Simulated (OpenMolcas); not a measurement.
**Au⁶⁺ among point charges: CASSCF and CASPT2 levels and susceptibility**

How does a field of 6 point charges split the states of Au⁶⁺, and what χT follows?

The numbers are computed with OpenMolcas 26.06 (state-averaged CASSCF and CASPT2, spin-orbit coupling by RASSI with atomic mean-field integrals), except any that are marked as measured or tabulated.

### Step 1. Starting point

```
Species                           : Au⁶⁺ (gold, Z = 79, 73 electrons)
Basis                             : ANO-RCC-VDZP [7s6p4d2f], 59 functions
Scalar Hamiltonian                : DKH2, point nucleus
Inactive shells                   : 1s 2s 2p 3s 3p 3d 4s 4p 4d 4f 5s 5p
Active space                      : 5 electrons in 5 orbitals (5d)
Some configurations of this space : 5d⁵
Orbitals                          : optimised for each spin and parity, averaged over all roots
```

The outer shells:

5d5
```
5d [↑ ][↑ ][↑ ][↑ ][↑ ]
```

The ion sits among 6 point charges of -1.7 e arranged as a trigonal antiprism (D3d), 2.32 Å from the ion, with a polar angle of 53.1° against the regular 54.74°.

Each step is its own input file, run in one work folder so that later steps find the files of earlier ones. Labels, J, g values, rates, χT and fits are worked out afterwards by a script from the matrices that RASSI stores. The input lists half of the charges; inversion (Group=XYZ) makes the rest.

### Step 2. One- and two-electron integrals

a.inp reads:

```
&GATEWAY
Coord
1

Au 0.0 0.0 0.0
Basis=ANO-RCC-VDZP
Group=XYZ
NoMove
AngMom=0.0 0.0 0.0
AMFI
XField
3 Angstrom 0
0.000000 1.855111 1.393184 -1.700000
1.606574 -0.927556 1.393184 -1.700000
1.606574 0.927556 -1.393184 -1.700000
&SEWARD
```

On the command line:

```bash
$ OMP_NUM_THREADS=1 MOLCAS_MEM=1689 MOLCAS_PROJECT=a pymolcas a.inp > a.log
```

Output:

```text
Basis set label: AU.ANO-RCC...7S6P4D2F.

      Electronic valence basis set:
      ------------------
      Associated Effective Charge  79.000000 au
      Associated Actual Charge     79.000000 au
      Nuclear Model: Point charge

      Shell  nPrim  nBasis  Cartesian Spherical Contaminant
         s      24       7        X
         p      21       6        X
         d      15       4                 X
         f      11       2                 X
                  Relativistic Douglas-Kroll-Hess integrals:
                    - DKH order of Hamiltonian: 2
                    - DKH order of Properties : 0
                  Atomic mean-field integrals
```

### Step 3. Reference wave functions, sextets of even parity, 1 root

a.inp reads:

```
&RASSCF
FileOrb=start.orb
Symmetry=1
Spin=6
nActEl=5 0 0
Inactive=15 19
Ras2=5 0
CIRoot=1 1 1
SDav=1
CIMx=300
Iter=120 100
PrWF=0.3
OrbListing=Nothing
MaxOrb=0
>>> COPY $Project.JobIph JOB001
```

start.orb holds the contracted functions of the basis, ordered by shell, or the orbitals of the step before.

Output:

```text
Wave function specifications:
      -----------------------------

      Number of closed shell electrons          68
      Number of electrons in active shells       5
      Max number of holes in RAS1 space          0
      Max nr of electrons in RAS3 space          0
      Number of inactive orbitals               34
      Number of active orbitals                  5
      Number of secondary orbitals              20
      Spin quantum number                      2.5
      State symmetry                             1
Orbital specifications:
      -----------------------

      Symmetry species                           1   2
                                                ag  au
      Frozen orbitals                            0   0
      Inactive orbitals                         15  19
      Active orbitals                            5   0
      RAS1 orbitals                              0   0
      RAS2 orbitals                              5   0
      RAS3 orbitals                              0   0
      Secondary orbitals                         7  13
      Deleted orbitals                           0   0
      Number of basis functions                 27  32
      Number of CSFs                             1
      Number of root(s) required                 1
      Iter CI   SX   CI       RASSCF       Energy    max ROT     max BLB   max BLB  Level Ln srch  Step   QN
          iter iter root      energy       change     param      element    value   shift minimum  type update
 Nr of preliminary CI iterations:   1
      Total energies have been shifted. Add               -18000.00 au
        1   1    8    1  -997.89822045    0.00E+00   2.28E-01*  17  24 1  6.49E-01*  0.00   0.00    SX    NO
        2   1    7    1  -998.87406078   -9.76E-01*  3.81E-02   10  26 2 -1.27E-01*  0.00   0.00    SX    NO
        3   1    6    1  -998.90248279   -2.84E-02*  1.01E-03    7  23 2  1.23E-02*  0.00   0.00    SX    NO
        4   1    5    1  -998.90256165   -7.89E-05*  1.93E-04   17  23 2  1.60E-03*  0.00   0.00    SX    NO
        5   1    4    1  -998.90256349   -1.84E-06*  7.56E-05   15  31 2  3.45E-04*  0.00   0.80    QN   YES
        6   1    3    1  -998.90256364   -1.55E-07*  1.34E-06   17  20 2 -9.92E-06   0.00   1.01    QN   YES
        7   1    2    1  -998.90256364   -7.64E-11   1.47E-07   17  20 2 -1.06E-06   0.00   0.72    QN   YES
      Convergence after  7 iterations
        8   1    2    1  -998.90256364   -4.73E-11   1.47E-07   15  22 1  3.34E-08   0.00   0.72    QN   YES
      Natural orbitals and occupation numbers for root  1
      sym 1:   1.000000   1.000000   1.000000   1.000000   1.000000
::    RASSCF root number  1 Total energy: -18998.90256364
```

### Step 4. CASSCF: quartets of even parity, 24 roots

a.inp reads:

```
&RASSCF
FileOrb=start.orb
Symmetry=1
Spin=4
nActEl=5 0 0
Inactive=15 19
Ras2=5 0
CIRoot=24 24 1
SDav=24
CIMx=300
Iter=120 100
PrWF=0.3
OrbListing=Nothing
MaxOrb=0
>>> COPY $Project.JobIph JOB002
```

On the command line:

```bash
$ OMP_NUM_THREADS=1 MOLCAS_MEM=1689 MOLCAS_PROJECT=a pymolcas a.inp > a.log
```

Output, shortened:

```text
[...]
      Number of active orbitals                  5
[...]
      Spin quantum number                      1.5
[...]
      Active orbitals                            5   0
[...]
      Number of CSFs                            24
      Number of root(s) required                24
[...]
      Convergence after  7 iterations
[...]
      Natural orbitals and occupation numbers for root  1
      sym 1:   1.288711   0.711288   1.000000   0.711297   1.288703
      Natural orbitals and occupation numbers for root  2
      sym 1:   1.149990   0.566436   1.415298   0.850010   1.018266
      Natural orbitals and occupation numbers for root  3
      sym 1:   1.158045   0.842215   1.006690   0.574721   1.418329
::    RASSCF root number  1 Total energy: -18998.75983214
::    RASSCF root number  2 Total energy: -18998.75956972
::    RASSCF root number  3 Total energy: -18998.75956972
[...]
::    RASSCF root number 21 Total energy: -18998.65947769
::    RASSCF root number 22 Total energy: -18998.65861627
::    RASSCF root number 23 Total energy: -18998.65861627
::    RASSCF root number 24 Total energy: -18998.65835824
```

### Step 5. CASSCF: doublets of even parity, 75 roots

a.inp reads:

```
&RASSCF
FileOrb=start.orb
Symmetry=1
Spin=2
nActEl=5 0 0
Inactive=15 19
Ras2=5 0
CIRoot=75 75 1
SDav=75
CIMx=300
Iter=120 100
PrWF=0.3
OrbListing=Nothing
MaxOrb=0
>>> COPY $Project.JobIph JOB003
```

On the command line:

```bash
$ OMP_NUM_THREADS=1 MOLCAS_MEM=1689 MOLCAS_PROJECT=a pymolcas a.inp > a.log
```

Output, shortened:

```text
[...]
      Number of active orbitals                  5
[...]
      Spin quantum number                      0.5
[...]
      Active orbitals                            5   0
[...]
      Number of CSFs                            75
      Number of root(s) required                75
[...]
      Convergence after  6 iterations
[...]
      Natural orbitals and occupation numbers for root  1
      sym 1:   1.400349   1.020318   1.421833   0.569644   0.587855
      Natural orbitals and occupation numbers for root  2
      sym 1:   1.418665   0.561871   1.403927   1.019203   0.596334
      Natural orbitals and occupation numbers for root  3
      sym 1:   1.411807   0.585583   1.411809   0.585581   1.005219
::    RASSCF root number  1 Total energy: -18998.69660142
::    RASSCF root number  2 Total energy: -18998.69660142
::    RASSCF root number  3 Total energy: -18998.69653252
[...]
::    RASSCF root number 27 Total energy: -18998.64670447
::    RASSCF root number 28 Total energy: -18998.64605117
::    RASSCF root number 29 Total energy: -18998.64476183
::    RASSCF root number 30 Total energy: -18998.64476181
```

### Step 6. State interaction with spin-orbit coupling

a.inp reads:

```
&RASSI
NrOfJobIphs=3 1 24 75
1
1 2 3 4 5 6 7 8 9 10 11 12 13 14 15 16 17 18 19 20 21 22 23 24
1 2 3 4 5 6 7 8 9 10 11 12 13 14 15 16 17 18 19 20 21 22 23 24 25 26 27
28 29 30 31 32 33 34 35 36 37 38 39 40 41 42 43 44 45 46 47 48 49 50 51
52 53 54 55 56 57 58 59 60 61 62 63 64 65 66 67 68 69 70 71 72 73 74 75
IphNames
JOB001
JOB002
JOB003
EJob
SpinOrbit
DIPRint=1.0
SOCoupling=1000.0
Subsets=2
Property=9
'ANGMOM' 1 'ANGMOM' 2 'ANGMOM' 3 'MLTPL  1' 1 'MLTPL  1' 2 'MLTPL  1' 3
'AMFI' 1 'AMFI' 2 'AMFI' 3
SOProperty=3
'ANGMOM' 1 'ANGMOM' 2 'ANGMOM' 3
```

Output:

```text
SPIN-FREE ENERGIES:
  (Shifted by EMIN (a.u.) =     -18998.9025636440)

 SF State       Relative EMIN(au)   Rel lowest level(eV)    D:o, cm**(-1)      L_eff

     1             0.0000000000        0.0000000000              0.0000         0.0
     2             0.1427315005        3.8839219901          31325.9435         3.8
     3             0.1429939245        3.8910629100          31383.5389         3.8
     4             0.1429939269        3.8910629761          31383.5394         3.8
     5             0.1452126294        3.9514369458          31870.4883         4.0
     6             0.1457659732        3.9664941974          31991.9332         4.0
     7             0.1457659763        3.9664942824          31991.9339         4.0
     8             0.1461870481        3.9779522292          32084.3485         4.0
     9             0.1461870481        3.9779522292          32084.3485         4.0
    10             0.1462878222        3.9806944336          32106.4659         4.0
    11             0.1735103961        4.7214584051          38081.1302         1.6
    12             0.1735104057        4.7214586685          38081.1323         1.6
    13             0.1744386946        4.7467186944          38284.8682         1.5
    14             0.1782256167        4.8497660956          39116.0015         2.0
    15             0.1782256337        4.8497665568          39116.0053         2.0
    16             0.1784202420        4.8550621192          39158.7168         2.0
    17             0.1800261505        4.8987611160          39511.1730         1.9
    18             0.1800261537        4.8987612022          39511.1737         1.9
    26             0.2059622230        5.6045176012          45203.4830         5.8
    27             0.2059622252        5.6045176623          45203.4835         5.8
    28             0.2060311196        5.6063923748          45218.6040         5.9
    29             0.2076035213        5.6491796041          45563.7063         5.9
    30             0.2081131833        5.6630482138          45675.5642         5.9
    31             0.2081131833        5.6630482138          45675.5642         5.9
    32             0.2082138789        5.6657882805          45697.6643         5.9
    33             0.2087593691        5.6806318246          45817.3856         5.9
    34             0.2090158740        5.6876116798          45873.6819         5.9
    35             0.2090158757        5.6876117250          45873.6823         5.9
    36             0.2095572408        5.7023430210          45992.4982         6.0
    37             0.2095572420        5.7023430532          45992.4984         6.0
    38             0.2102275278        5.7205824580          46139.6092         6.0
    39             0.2320178208        6.3135265385          50922.0257         2.8
    40             0.2320178281        6.3135267363          50922.0273         2.8
    41             0.2320552012        6.3145437096          50930.2297         2.8
    42             0.2374139330        6.4603622304          52106.3354         2.4
    43             0.2374139338        6.4603622529          52106.3356         2.4
    19             0.2421812521        6.5900875917          53152.6410         3.0
    20             0.2421812547        6.5900876642          53152.6416         3.0
    21             0.2424527739        6.5974760768          53212.2332         3.0
    22             0.2430859552        6.6147058184          53351.2004         3.0
Eigenvalues of complex Hamiltonian:
   -----------------------------------
  (Shifted by EMIN (a.u.) =     -18998.9025636440)

 SO State       Relative EMIN(au)   Rel lowest level(eV)    D:o, cm**(-1)     J-value

     1            -0.0347139306        0.0000000000              0.0000         1.4
     2            -0.0347139306        0.0000000000              0.0000         1.4
     3            -0.0341530538        0.0152622361            123.0982         2.3
     4            -0.0341530538        0.0152622361            123.0982         2.3
     5            -0.0341503627        0.0153354662            123.6889         2.1
     6            -0.0341503627        0.0153354662            123.6889         2.1
     7             0.0612357420        2.6109236013          21058.5190         1.7
     8             0.0612357420        2.6109236013          21058.5190         1.7
     9             0.0687450407        2.8152620286          22706.6196         2.1
    10             0.0687450407        2.8152620286          22706.6196         2.1
    11             0.0693863058        2.8327117429          22847.3610         2.1
    12             0.0693863058        2.8327117429          22847.3610         2.1
    13             0.1041536611        3.7787796770          30477.9135         1.7
    14             0.1041536611        3.7787796770          30477.9135         1.7
    15             0.1059975449        3.8289543112          30882.5992         2.7
    16             0.1059975449        3.8289543112          30882.5992         2.7
    17             0.1067859553        3.8504080492          31055.6353         3.1
    18             0.1067859553        3.8504080492          31055.6353         3.1
    19             0.1075334032        3.8707471429          31219.6812         3.2
    20             0.1075334032        3.8707471429          31219.6812         3.2
    21             0.1085239708        3.8977018625          31437.0856         2.7
    22             0.1085239708        3.8977018625          31437.0856         2.7
    23             0.1100466815        3.9391369290          31771.2820         3.6
    24             0.1100466815        3.9391369290          31771.2820         3.6
    25             0.1136751002        4.0378712341          32567.6279         4.3
    26             0.1136751002        4.0378712341          32567.6279         4.3
    27             0.1144914115        4.0600841961          32746.7875         4.0
    28             0.1144914115        4.0600841961          32746.7875         4.0
    29             0.1149849653        4.0735144773          32855.1100         3.8
    30             0.1149849653        4.0735144773          32855.1100         3.8
    31             0.1155872318        4.0899029851          32987.2922         4.3
    32             0.1155872318        4.0899029851          32987.2922         4.3
    33             0.1163400405        4.1103879537          33152.5146         4.0
    34             0.1163400405        4.1103879537          33152.5146         4.0
    35             0.1174318779        4.1400983608          33392.1452         3.2
    36             0.1174318779        4.1400983608          33392.1452         3.2
    37             0.1198164817        4.2049867372          33915.5053         2.5
    38             0.1198164817        4.2049867372          33915.5053         2.5
    39             0.1200103841        4.2102630912          33958.0619         3.1
    40             0.1200103841        4.2102630912          33958.0619         3.1
    41             0.1224933789        4.2778288199          34503.0163         2.5
Weights of the five most important spin-orbit-free states for each spin-orbit state.

 SO State  Total energy (au)           Spin-free states, spin, and weights
 -------------------------------------------------------------------------------------------------------
    1        -0.034714       1 2.5  0.7848   12 1.5  0.0642   11 1.5  0.0642    3 1.5  0.0124    4 1.5  0.0124
    2        -0.034714       1 2.5  0.7848   12 1.5  0.0642   11 1.5  0.0642    3 1.5  0.0124    4 1.5  0.0124
    3        -0.034153       1 2.5  0.7947   13 1.5  0.0769   12 1.5  0.0225   11 1.5  0.0225   18 1.5  0.0126
    4        -0.034153       1 2.5  0.7947   13 1.5  0.0769   12 1.5  0.0225   11 1.5  0.0225   18 1.5  0.0126
    5        -0.034150       1 2.5  0.7954   13 1.5  0.0583   11 1.5  0.0333   12 1.5  0.0333   17 1.5  0.0090
    6        -0.034150       1 2.5  0.7954   13 1.5  0.0583   11 1.5  0.0333   12 1.5  0.0333   17 1.5  0.0090
    7         0.061236       1 2.5  0.0939   40 0.5  0.0846   39 0.5  0.0846   41 0.5  0.0750   47 0.5  0.0704
    8         0.061236       1 2.5  0.0939   40 0.5  0.0846   39 0.5  0.0846   41 0.5  0.0750   47 0.5  0.0704
    9         0.068745       1 2.5  0.0807   46 0.5  0.0769   10 1.5  0.0642    4 1.5  0.0564    3 1.5  0.0564
   10         0.068745       1 2.5  0.0807   46 0.5  0.0769   10 1.5  0.0642    4 1.5  0.0564    3 1.5  0.0564
   11         0.069386       1 2.5  0.0787   16 1.5  0.0662    2 1.5  0.0640   44 0.5  0.0570   45 0.5  0.0570
   12         0.069386       1 2.5  0.0787   16 1.5  0.0662    2 1.5  0.0640   44 0.5  0.0570   45 0.5  0.0570
```

These steps: 23 s of run time, 1 thread, shared host.

Spin-free states, with their symmetry labels:

```tsv
state	degeneracy	E (cm-1)	free-ion L (%)
6A1	1	0	S (100)
4A2	1	31326	G (90)
4E	2	31384	G (90)
4A1	1	31870	G (99)
4E	2	31992	G (100)
4E	2	32084	G (100)
4A1	1	32106	G (100)
4E	2	38081	P (73)
4A2	1	38285	P (91)
4E	2	39116	D (95)
4A1	1	39159	D (99)
4E	2	39511	D (85)
2E	2	45203	I (90)
2A1	1	45219	I (90)
2A2	1	45564	I (94)
2E	2	45676	I (96)
2A2	1	45698	I (95)
2A1	1	45817	I (96)
2E	2	45874	I (97)
2E	2	45992	I (99)
2A1	1	46140	I (100)
2E	2	50922	D (64)
2A1	1	50930	D (63)
2E	2	52106	D (91)
```

With spin-orbit coupling:

```
E (cm-1)  Degeneracy  Label  2S+1               g
     0.0           2   E1/2     6  0.71 0.71 8.07
   123.1           2   E1/2     6  0.47 4.99 5.00
   123.7           2   E3/2     6  0.00 0.01 5.72
   21059           2   E1/2     4  1.09 1.09 3.33
   22707           2   E1/2     4  1.10 1.97 1.97
   22847           2   E3/2     4  0.00 0.00 3.13
   30478           2   E1/2     4  0.41 0.41 7.28
   30883           2   E1/2     4  0.02 0.02 3.77
   31056           2   E3/2     4  0.00 0.00 3.52
   31220           2   E1/2     4  0.04 3.56 3.56
   31437           2   E3/2     4  0.00 0.00 5.35
   31771           2   E1/2     4  2.58 4.06 4.06
   32568           2   E1/2     4  3.52 4.51 4.51
   32747           2   E3/2     4  0.00 0.00 6.92
   32855           2   E1/2     4  1.64 1.64 4.85
   32987           2   E1/2     4  4.24 4.40 4.40
   33153           2   E3/2     4  0.00 0.00 4.71
   33392           2   E1/2     4  1.05 1.99 1.99
   33916           2   E3/2     4  0.00 0.00 4.36
   33958           2   E1/2     4  0.56 0.56 0.82
   34503           2   E3/2     4  0.00 0.00 4.59
   34703           2   E1/2     4  0.71 0.71 5.44
   34905           2   E1/2     4  0.92 3.95 3.95
   35048           2   E1/2     4  1.77 1.77 3.55
```

The table of states holds 24 of 67 computed; the rest, higher up, is left out. Principal g values are given for doublets only; a zero marks a field direction without first-order Zeeman splitting.

Powder χT (cm³ K/mol): 2.11 at 2 K, 2.17 at 5 K, 2.28 at 10 K, 2.49 at 20 K, 3.09 at 50 K, 3.62 at 100 K, 3.80 at 150 K, 3.87 at 200 K, 3.90 at 250 K, 3.92 at 300 K.

[end of part 1 of 2]

Timing: of two timed runs behind this, the shorter needed 6.5 s of wall time and the longer 23 s, on one thread (processor not recorded).
